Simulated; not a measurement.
# TePb2S: relaxation of cell and atoms with PBEsol

Crystal: TePb2S.

```xyz
4
Lattice="2.2220 1.2829 7.2599 -2.2220 1.2829 7.2599 0.0000 -2.5657 7.2599" Properties=species:S:1:pos:R:3 pbc="T T T"
Pb    0.0000    0.0000    5.6254
Pb    0.0000    0.0000   16.1542
Te    0.0000    0.0000   10.8898
S     0.0000    0.0000    0.0000
```

The cell comes from a database or a generator and needn't be the stable form of this composition.

```json
{
 "Program": "unnamed code",
 "Task": "relaxation of cell and atoms",
 "Functional": "PBEsol",
 "Potentials or basis": "built-in PAW",
 "Cutoff": "420 eV (not typed: the program's choice for these potentials)",
 "k mesh": "7 × 7 × 7",
 "Occupations": "fermi-dirac, width 0.05 eV",
 "Spin": "no spin polarisation",
 "Target pressure": "2 GPa",
 "Target pressure (GPa)": "2"
}
```

```
Relaxed volume                                         : 28.27 Å³/atom
Relaxed cell                                           : a = 7.448 Å, b = 7.448 Å, c = 7.448 Å, α = 33.66°, β = 33.66°, γ = 33.66°
Space group after relaxing (to 0.05 Å)                 : R-3m (No. 166)
Energy change on relaxing (the enthalpy is what falls) : -8.7 meV/atom
Ionic steps                                            : 6
Pressure after relaxing                                : 2.0 GPa
Largest force after relaxing                           : 0.005 eV/Å
Band gap on the k mesh                                 : 0.43 eV, direct
```

Forces in eV/Å, atoms in the order of the input:
```
Pb   0.000  0.000 -0.005
Pb   0.000  0.000  0.005
Te   0.000  0.000  0.000
S    0.000  0.000  0.000
```

The path:
| step | energy change (eV) | largest force (eV/Å) | volume (Å³) |
| --- | --- | --- | --- |
| 1 | 0.0000 | 0.0385 | 124.17 |
| 2 | 0.0759 | 0.0405 | 107.94 |
| 3 | -0.0452 | 0.0166 | 113.92 |
| 4 | -0.0367 | 0.0265 | 113.15 |
| 5 | -0.0359 | 0.0050 | 113.07 |
| 6 | -0.0347 | 0.0050 | 113.07 |

Final structure:
```
Pb Te S
1.0
     2.15633    1.24496    7.01984
    -2.15633    1.24496    7.01984
     0.00000   -2.48992    7.01984
Pb Te S
2 1 1
Cartesian
  0.0000 0.0000 5.4544
  0.0000 0.0000 15.6051
  0.0000 0.0000 10.5298
  0.0000 0.0000 0.0000
```

Levels at points of the mesh, in eV from the valence-band top:
```csv
k point,band 21,band 22,band 23,band 24,band 25,band 26,band 27,band 28,band 29,band 30
"(0.00, 0.00, 0.00)",-2.43,-1.95,-0.94,-0.94,0.00,0.43,1.36,1.36,4.66,4.66
```

Wall time 32 s on 2 threads of Arm Neoverse V1, with other jobs on the host, peak memory 0.49 GiB.

Caveat: odd divisions of the mesh miss points on the zone boundary, where band edges often lie, so the gap on the mesh can be too wide; the plane-wave basis is chosen anew once the cell has moved, so the energies of steps on either side of that aren't comparable; spin-orbit coupling is left out, which as a rule narrows the gap of such compounds by several tenths of an eV; the PAW data sets come from PBE, with cores solved anew for the run's functional, which leaves a small shift of forces and pressure. A k mesh can miss the band edges.
